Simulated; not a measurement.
# CdMo: one candidate of a structure search, part 2 of 2

The task: take a trial cell of CdMo to zero force and stress.

DFT PBE, scalar-relativistic, plane waves, PAW. The steps go on from the part before.

**4. Spin check on a coarse mesh**

File input.yaml:

```yaml
crystal:
  lattice:
    - [3.2828195941, 0.0, 0.0]
    - [0.0, 3.2828195941, 0.0]
    - [0.0, 0.0, 3.2828195941]
  atoms:
    - { symbol: Cd, position: [0.0, 0.0, 0.0] }
    - { symbol: Mo, position: [0.5, 0.5, 0.5], spin: 1.0 }
basis:
  ecutwfc: 420
kpoints:
  mp_grid: { grid: [6, 6, 6] }
hamiltonian:
  xc: pbe
scf:
  occupations: { method: gaussian, width: 0.1 }
  lower_state_search: "off"
output:
  forces: true
  stress: true
  eigenvalues: true
  populations: true
magnetization:
  spin_polarized: true
```

Started as:

```
> dft run input.yaml --threads 1 --pin off --max-ram 2048MiB --backend cpu --events-out ev --progress --plain --runs-dir out
```

Log:

```text
[... 47 lines left out ...]
SCF 1 converged in 15 iterations: F = -13208.808764 eV  dr2 = 3.57e-10
SCF converged after 15 iterations
Magnetization: 0.0000 μB (17.0000 up, 17.0000 down)
Absolute magnetization: 0.0000 μB (∫|ρ↑−ρ↓|, with the PAW one-centre terms)
Spin contamination: 0.0000 ħ² per cell (⟨S²⟩ above its minimum at these occupations)
Per-site moments (μB) at R_I (Å): [(-3.3358420170586837e-9, 1.1727396303694169), (1.953438902786556e-6, 1.1727396303694169)]
Free energy (F): -13208.808764 eV
Harris-Foulkes:  -13208.808764 eV  (|F-HF|=9.09e-12)
Internal energy: -13208.799681 eV  (E = F + TS)
E sigma→0 (E₀):  -13208.804223 eV
Entropy (-TS):   -0.009082 eV (-4.541 meV/atom)
Fermi energy:    17.901969 eV
--- Per-component energies (eV) ---
  E_band       = -410.840042
  E_kinetic    = 944.405662
  E_local      = -3584.604855  (includes V_loc(G=0)·N_el)
  E_nonlocal   = 174.792968
  E_hartree    = 1592.015346
  E_xc         = -360.453002
  E_vxc        = -451.040160  (∫ρ·V_xc dr)
  E_paw        = -7281.296332  (= ΣΔE_a)
  E_vpaw       = -678.424234  (= ΣTr[D̂ρ^β])
  E_aug_tail   = 0.000045  (compensation charges beyond the density's cutoff)
  E_ewald      = -4693.659513
  E_smearing   = -0.009082  (= −TS)
  E_closure    = -0.000000  (closes the sum)
  Σ components = -13208.808764   (vs F -13208.808764, Δ=0.00e0)
--- Forces (eV/Å), atoms counted from 1 ---
  atom   1  Cd    -0.00000000     0.00000000     0.00000000
  atom   2  Mo     0.00000000     0.00000000    -0.00000000
  max |Σ_I F_I| component: 3.94e-30 eV/Å
--- Stress (GPa, compression-positive) ---
       -0.041382       0.000000       0.000000
        0.000000      -0.041382       0.000000
        0.000000       0.000000      -0.041382
  P = ⅓ Tr σ = -0.0414 GPa (-0.414 kbar)
--- Band table (eV; the first three rows and the last of 40) ---
  k-point 0 ↑: bands = ["-84.5426", "-45.5767", "-45.5767", "-45.5767", "-42.9254", "-16.9184", "-16.9184", "-16.9184", "8.8688", "8.8688", "9.6444", "9.6444", "9.6444", "9.7221", "16.4080", "16.4080", "19.2588", "19.2588", "19.2588", "24.1681", "24.1681", "24.1681"]
  k-point 1 ↑: bands = ["-84.5425", "-45.5797", "-45.5765", "-45.5765", "-42.9219", "-16.9621", "-16.9154", "-16.9154", "8.9277", "9.0286", "9.6088", "9.6088", "9.6700", "10.2074", "16.3304", "16.4717", "18.5948", "18.5948", "19.1951", "22.4656", "25.3939", "25.3939"]
  k-point 2 ↑: bands = ["-84.5423", "-45.5856", "-45.5761", "-45.5761", "-42.9149", "-17.0488", "-16.9096", "-16.9096", "9.0501", "9.3317", "9.5396", "9.5396", "9.7221", "11.6137", "15.8254", "16.1679", "17.6660", "17.6660", "19.0674", "20.7872", "28.0093", "28.0093"]
  k-point 19 ↓: bands = ["-84.5414", "-45.5851", "-45.5851", "-45.5851", "-42.8909", "-17.0539", "-17.0539", "-17.0539", "9.1889", "9.1889", "9.1889", "10.1334", "10.1334", "14.8029", "14.8029", "14.8029", "20.1789", "20.1789", "20.6277", "23.9922", "23.9922", "23.9922"]
--- Löwdin populations: 2 sites ---
  site symbol       q [e]    m [muB]
     0     Cd     18.9391    -0.0000
     1     Mo     14.5902     0.0000
  spilling = 0.013841 (of n_electrons = 34.000000)
```

Run time: 2.5 s. Hardware: 1 thread of Intel Xeon at 2.60GHz (Ice Lake), shared host; peak memory 0.36 GiB.

Per atom:

```tsv
atom	Löwdin electrons
Cd1	18.94
Mo2	14.59
```

The Löwdin counts miss 0.47 of the 34 electrons, which the atomic orbitals do not span, so they are no charges.

The same cell is solved with trial moments on Mo. The largest site moment that stays is 0.00 μB and the cell's total 0.00 μB. The workflow keeps spin only above 0.25 μB on a site, so the next run goes without spin.

**5. Final relaxation**

The end of the coarse run is made exact in the group found at a tolerance of 0.06 Å and reduced to its primitive cell.

File input.yaml:

```yaml
crystal:
  lattice:
    - [3.2828195941, 0.0, 0.0]
    - [0.0, 3.2828195941, 0.0]
    - [0.0, 0.0, 3.2828195941]
  atoms:
    - { symbol: Cd, position: [0.0, 0.0, 0.0] }
    - { symbol: Mo, position: [0.5, 0.5, 0.5] }
basis:
  ecutwfc: 420
kpoints:
  mp_grid: { grid: [16, 16, 16] }
hamiltonian:
  xc: pbe
scf:
  occupations: { method: gaussian, width: 0.1 }
output:
  forces: true
  stress: true
  eigenvalues: true
relax:
  adjacent_minimum: "off"
  f_tol: 0.01
  max_steps: 80
  cell: { stress_tol: 0.05 }
```

Started as:

```
> dft run input.yaml --threads 1 --pin off --max-ram 2048MiB --backend cpu --events-out ev --progress --plain --runs-dir out
```

Log:

```text
Warning: RAYON_NUM_THREADS=1 ignored (pool sized by the plan → 1); use --threads N
[... 9 set-up lines as earlier in the session ...]
Crystal: 2 atoms, lattice volume = 35.379 Å³
Basis set: ecut = 420 eV, 739 PW (Γ), exchange–correlation on 48×48×48 points (8 copies of the dense FFT grid, shifted against one another)
Bands: 21, of which v1, the nominal top of the filled ones, is band 17 counted from 1 (16 counted from 0)
[... 1 set-up line as earlier in the session ...]
Space group: Pm-3m (ITA 221), of the structure as read, at distance tolerance 3.3e-5 Å
k-points: 165 of 4096
[... 8 set-up lines as earlier in the session ...]
SCF iter   1: F=—  HF=-13208.796087 eV  |F-HF|=—  |Δ(HF+E_count)|=         —  Δρ=5.48e-3  dr2=9.27e-3  ethr=1.77e-3  ⟨swp⟩=5.2  Hψ=13492  notcnv=0
preconditioner: auto → Kerker (q_TF=auto, 2.710 Å⁻¹)  [metal: Δε(μ)=0.004 eV  Ē_g=8.903 eV  σ=0.100 eV  W_gap=0.02  n_scr=18 (ndim 8)  ℏωp=26.5 eV  f_vac=0.000  D(μ)=2.46/eV (n_scr^D=26)]
SCF iter   2: F=—  HF=-13208.795491 eV  |F-HF|=—  |Δ(HF+E_count)|=   5.96e-4  Δρ=2.68e-3  dr2=1.50e-3  ethr=2.73e-5  ⟨swp⟩=1.9  Hψ=5259  notcnv=0
SCF iter   3: F=—  HF=-13208.795275 eV  |F-HF|=—  |Δ(HF+E_count)|=   2.16e-4  Δρ=6.31e-4  dr2=5.45e-5  ethr=4.40e-6  ⟨swp⟩=2.0  Hψ=3914  notcnv=0
SCF iter   4: F=—  HF=-13208.795303 eV  |F-HF|=—  |Δ(HF+E_count)|=   2.87e-5  Δρ=1.03e-4  dr2=2.23e-6  ethr=1.60e-7  ⟨swp⟩=1.1  Hψ=3476  notcnv=0
SCF iter   5: F=—  HF=-13208.795304 eV  |F-HF|=—  |Δ(HF+E_count)|=   2.72e-7  Δρ=3.45e-5  dr2=2.16e-7  ethr=6.55e-9  ⟨swp⟩=2.4  Hψ=6086  notcnv=0
SCF iter   6: F=-13208.795304 eV  HF=-13208.795304 eV  |F-HF|=3.62e-10  |Δ(HF+E_count)|=   5.11e-8  Δρ=5.71e-6  dr2=5.79e-9  ethr=2.94e-10  ⟨swp⟩=4.6  Hψ=11724  notcnv=0
SCF 1 converged in 6 iterations: F = -13208.795304 eV  dr2 = 5.79e-9
relax step   1: F+E_penalty+E_count = -13208.79530364 eV  Δ(F+E_penalty+E_count) = +0.000e0 eV  max|allowed force component| = 4.470e-30 eV/Å  Δτ_max = 0.0000 Å  P = +0.076 GPa  Ω = 35.379 Å³  (6 SCF iters, dr2 threshold 1.00e-7 eV, accepted)
Crystal: 2 atoms, lattice volume = 35.432 Å³
[... 2 set-up lines as earlier in the session ...]
iter 1 solved again at ethr=9.36e-9 eV; its pass at ethr=3.10e-3 eV (dr2=3.18e-6 eV) is discarded
SCF iter   1: F=—  HF=-13208.795253 eV  |F-HF|=—  |Δ(HF+E_count)|=         —  Δρ=1.14e-4  dr2=4.32e-6  ethr=9.36e-9  ⟨swp⟩=2.0  Hψ=17154  notcnv=0
preconditioner: auto → Kerker (q_TF=auto, 2.710 Å⁻¹)  [metal: Δε(μ)=0.002 eV  Ē_g=8.858 eV  σ=0.100 eV  W_gap=0.01  n_scr=18 (ndim 8)  ℏωp=26.5 eV  f_vac=0.000  D(μ)=2.47/eV (n_scr^D=26)]
SCF iter   2: F=—  HF=-13208.795273 eV  |F-HF|=—  |Δ(HF+E_count)|=   1.98e-5  Δρ=5.34e-5  dr2=9.07e-7  ethr=9.36e-9  ⟨swp⟩=2.0  Hψ=4286  notcnv=0
SCF iter   3: F=—  HF=-13208.795273 eV  |F-HF|=—  |Δ(HF+E_count)|=   2.02e-7  Δρ=1.56e-5  dr2=6.36e-8  ethr=2.67e-9  ⟨swp⟩=2.1  Hψ=4753  notcnv=0
SCF iter   4: F=-13208.795273 eV  HF=-13208.795273 eV  |F-HF|=5.64e-10  |Δ(HF+E_count)|=  2.11e-10  Δρ=4.10e-6  dr2=3.39e-9  ethr=4.24e-11  ⟨swp⟩=4.0  Hψ=11166  notcnv=0
SCF 2 converged in 4 iterations: F = -13208.795273 eV  dr2 = 3.39e-9
relax step   2: F+E_penalty+E_count = -13208.79527284 eV  Δ(F+E_penalty+E_count) = +3.081e-5 eV  max|allowed force component| = 8.677e-30 eV/Å  Δτ_max = 0.0000 Å  P = -0.145 GPa  Ω = 35.432 Å³  energy of the carried Pulay correction = -1.913e-5 eV  (4 SCF iters, dr2 threshold 1.44e-8 eV, rejected (line search))
Crystal: 2 atoms, lattice volume = 35.397 Å³
iter 1 solved again at ethr=4.13e-9 eV; its pass at ethr=3.10e-3 eV (dr2=1.41e-6 eV) is discarded
SCF iter   1: F=—  HF=-13208.795281 eV  |F-HF|=—  |Δ(HF+E_count)|=         —  Δρ=7.62e-5  dr2=1.91e-6  ethr=4.13e-9  ⟨swp⟩=2.0  Hψ=17156  notcnv=0
preconditioner: auto → Kerker (q_TF=auto, 2.710 Å⁻¹)  [metal: Δε(μ)=0.002 eV  Ē_g=8.863 eV  σ=0.100 eV  W_gap=0.01  n_scr=18 (ndim 8)  ℏωp=26.5 eV  f_vac=0.000  D(μ)=2.47/eV (n_scr^D=26)]
SCF iter   2: F=—  HF=-13208.795302 eV  |F-HF|=—  |Δ(HF+E_count)|=   2.04e-5  Δρ=3.43e-5  dr2=3.81e-7  ethr=4.13e-9  ⟨swp⟩=2.0  Hψ=4303  notcnv=0
SCF iter   3: F=—  HF=-13208.795301 eV  |F-HF|=—  |Δ(HF+E_count)|=   9.03e-8  Δρ=1.04e-5  dr2=2.79e-8  ethr=1.12e-9  ⟨swp⟩=2.0  Hψ=4716  notcnv=0
SCF iter   4: F=—  HF=-13208.795301 eV  |F-HF|=—  |Δ(HF+E_count)|=  3.46e-10  Δρ=2.70e-6  dr2=1.48e-9  ethr=8.22e-11  ⟨swp⟩=2.0  Hψ=4268  notcnv=0
SCF iter   5: F=—  HF=-13208.795301 eV  |F-HF|=—  |Δ(HF+E_count)|=  3.64e-11  Δρ=5.20e-7  dr2=6.16e-11  ethr=4.36e-12  ⟨swp⟩=2.7  Hψ=6038  notcnv=0
SCF iter   6: F=-13208.795301 eV  HF=-13208.795301 eV  |F-HF|=0.00e0  |Δ(HF+E_count)|=  1.82e-11  Δρ=1.44e-7  dr2=5.94e-12  ethr=1.00e-12  ⟨swp⟩=5.0  Hψ=13586  notcnv=0
SCF 3 converged in 6 iterations: F = -13208.795301 eV  dr2 = 5.94e-12
relax step   3: F+E_penalty+E_count = -13208.79530144 eV  Δ(F+E_penalty+E_count) = +2.206e-6 eV  max|allowed force component| = 2.572e-28 eV/Å  Δτ_max = 0.0000 Å  P = -0.000 GPa  Ω = 35.397 Å³  energy of the carried Pulay correction = -6.560e-6 eV  (6 SCF iters, accepted)
[... 1 set-up line as earlier in the session ...]
iter 1 solved again at ethr=3.96e-9 eV; its pass at ethr=3.10e-3 eV (dr2=1.35e-6 eV) is discarded
SCF iter   1: F=—  HF=-13208.795292 eV  |F-HF|=—  |Δ(HF+E_count)|=         —  Δρ=2.56e-6  dr2=4.37e-10  ethr=3.96e-9  ⟨swp⟩=4.1  Hψ=24224  notcnv=0
preconditioner: auto → Kerker (q_TF=auto, 2.710 Å⁻¹)  [metal: Δε(μ)=0.002 eV  Ē_g=8.864 eV  σ=0.100 eV  W_gap=0.01  n_scr=18 (ndim 8)  ℏωp=26.5 eV  f_vac=0.000  D(μ)=2.47/eV (n_scr^D=26)]
SCF iter   2: F=—  HF=-13208.795313 eV  |F-HF|=—  |Δ(HF+E_count)|=   2.08e-5  Δρ=1.17e-6  dr2=1.05e-10  ethr=1.28e-12  ⟨swp⟩=2.3  Hψ=6379  notcnv=0
SCF iter   3: F=-13208.795313 eV  HF=-13208.795313 eV  |F-HF|=0.00e0  |Δ(HF+E_count)|=  3.46e-11  Δρ=4.70e-7  dr2=1.91e-11  ethr=1.00e-12  ⟨swp⟩=4.3  Hψ=15169  notcnv=0
SCF 4 converged in 3 iterations: F = -13208.795313 eV  dr2 = 1.91e-11
relax step   4: F+E_penalty+E_count = -13208.79531289 eV  Δ(F+E_penalty+E_count) = -1.145e-5 eV  max|allowed force component| = 1.735e-29 eV/Å  Δτ_max = 0.0000 Å  P = -0.000 GPa  Ω = 35.397 Å³  stress off target by 3.56e-4 GPa  SCF on the basis re-selected at this cell (its energy is not comparable with the rows above)  (3 SCF iters)
basis re-selected at this cell: Δ(F+E_penalty+E_count) = -1.145e-5 eV, ΔP = -0.000 GPa vs the last step (what re-selecting the basis moved, of the pressure what is left beyond the Pulay correction that the steps carried, after the strain that the cell walked since its last selection, with what the two solves' SCF thresholds leave and, on support functions, any second-order correction that the steps lacked; it is no measure of the basis error at this ecutwfc). This SCF's stress stands 3.56e-4 GPa from its target on what of the cell is left free (relax.cell.stress_tol is 5.00e-2 GPa) and its largest allowed force component is 1.74e-29 eV/Å (relax.f_tol is 1.00e-2 eV/Å): within both
SCF converged after 3 iterations
Free energy (F): -13208.795313 eV
Harris-Foulkes:  -13208.795313 eV  (|F-HF|=0.00e0)
Internal energy: -13208.782975 eV  (E = F + TS)
E sigma→0 (E₀):  -13208.789144 eV
Entropy (-TS):   -0.012338 eV (-6.169 meV/atom)
Fermi energy:    17.949291 eV
--- Per-component energies (eV) ---
  E_band       = -411.033340
  E_kinetic    = 944.484946
  E_local      = -3586.165266  (includes V_loc(G=0)·N_el)
  E_nonlocal   = 174.889646
  E_hartree    = 1592.651731
  E_xc         = -360.447031
  E_vxc        = -451.031736  (∫ρ·V_xc dr)
  E_paw        = -7281.351963  (= ΣΔE_a)
  E_vpaw       = -678.514251  (= ΣTr[D̂ρ^β])
  E_aug_tail   = 0.000045  (compensation charges beyond the density's cutoff)
  E_ewald      = -4692.845081
  E_smearing   = -0.012338  (= −TS)
  E_closure    = -0.000000  (closes the sum)
  Σ components = -13208.795313   (vs F -13208.795313, Δ=0.00e0)
--- Forces (eV/Å), atoms counted from 1 ---
  atom   1  Cd    -0.00000000    -0.00000000    -0.00000000
  atom   2  Mo     0.00000000     0.00000000     0.00000000
  max |Σ_I F_I| component: 3.26e-29 eV/Å
--- Stress (GPa, compression-positive) ---
       -0.000356       0.000000       0.000000
       -0.000000      -0.000356      -0.000000
        0.000000      -0.000000      -0.000356
  P = ⅓ Tr σ = -0.0004 GPa (-0.004 kbar)
--- Band table (eV; the first three rows and the last of 165) ---
  k-point 0: bands = ["-84.5588", "-45.5931", "-45.5931", "-45.5931", "-42.9112", "-16.9059", "-16.9059", "-16.9059", "8.8537", "8.8537", "9.6281", "9.6281", "9.6281", "9.7130", "16.4100", "16.4100", "19.2636", "19.2636", "19.2636", "24.1542", "24.1542"]
  k-point 1: bands = ["-84.5587", "-45.5936", "-45.5931", "-45.5931", "-42.9106", "-16.9125", "-16.9054", "-16.9054", "8.8625", "8.8785", "9.6226", "9.6226", "9.6319", "9.7812", "16.3984", "16.4267", "19.1462", "19.1462", "19.2539", "23.8311", "24.3505"]
  k-point 2: bands = ["-84.5587", "-45.5948", "-45.5930", "-45.5930", "-42.9091", "-16.9315", "-16.9041", "-16.9041", "8.8878", "8.9480", "9.6071", "9.6071", "9.6430", "9.9862", "16.3651", "16.4617", "18.8475", "18.8475", "19.2264", "23.0568", "24.8859"]
  k-point 164: bands = ["-84.5575", "-45.6015", "-45.6015", "-45.6015", "-42.8767", "-17.0413", "-17.0413", "-17.0413", "9.1732", "9.1732", "9.1732", "10.1157", "10.1157", "14.8012", "14.8012", "14.8012", "20.1855", "20.1855", "20.6088", "23.9812", "23.9812"]
--- Relaxed structure (3 steps of the walk, 2 accepted, 1 SCFs on fresh bases) ---
  F+E_penalty+E_count = -13208.79531289 eV   max|allowed force component| = 1.735e-29 eV/Å   (the final SCF, on the basis selected at the relaxed cell)
  cell:  # Å, volume = 35.3971 Å³
    - [3.2833893193768127, 0.0, 0.0]
    - [0.0, 3.2833893193768127, -6.419766481290786e-35]
    - [0.0, -6.419766481290786e-35, 3.2833893193768127]
  atoms:
    - { symbol: Cd, position: [-1.7229953403399883e-47, -1.0560294021438638e-47, -1.6674148454903114e-48] }
    - { symbol: Mo, position: [0.5000000000000001, 0.5000000000000001, 0.5000000000000001] }
```

Wall time 19 s (1 thread of Intel Xeon at 2.60GHz (Ice Lake), shared host); peak memory 0.47 GiB.

The steps of the relaxation:

| step | energy from step 1 (eV/cell) | largest force component (eV/Å) | pressure (GPa) | volume (Å³) |
| --- | --- | --- | --- | --- |
| 1 | 0.0000 | 0.0000 | 0.08 | 35.38 |
| 2 | 0.0000 | 0.0000 | -0.15 | 35.43 |
| 3 | 0.0000 | 0.0000 | 0.00 | 35.40 |
| 4 | 0.0000 | 0.0000 | 0.00 | 35.40 |

Step 1 is the start. Step 4 repeats the geometry before it on a plane-wave basis chosen anew for that cell, so its energy need not be comparable with the rows above. Step 2 was tried and not accepted.

|  | before | after | change |
| --- | --- | --- | --- |
| a (Å) | 3.283 | 3.283 | 0.0 % |
| b (Å) | 3.283 | 3.283 | 0.0 % |
| c (Å) | 3.283 | 3.283 | 0.0 % |
| volume (Å³/atom) | 17.69 | 17.70 | +0.1 % |
| shortest distance (Å) | 2.843 | 2.843 | 0.0 % |
| space group (0.01 Å) | Pm-3m | Pm-3m | same |

The run keeps the 48 symmetry operations of the start, so it could not have lowered the symmetry.

**6. Outcome**

The summary covers parts 1 to 2. Changes of volume or cell count from the first structure of part 1.

```
                              quantity                                                                      value
symmetry at the end (tolerance 0.05 Å)                                                space group Pm-3m (No. 221)
                     conventional cell  a = 3.283 Å, b = 3.283 Å, c = 3.283 Å, α = 90.00°, β = 90.00°, γ = 90.00°
                                volume                                                              17.70 Å³/atom
              energy over the elements                                                              +0.84 eV/atom
                       gap on the mesh                                                               none (metal)
```

**Reading.** The space group Pm-3m (No. 221) is kept, and the volume per atom shrinks by 23.0 % from the first guess. The formation energy is positive, so the separate elements lie lower. No finished test with a distortion of lower symmetry is shown, so the end may be a saddle point. Other magnetic orders were not searched.
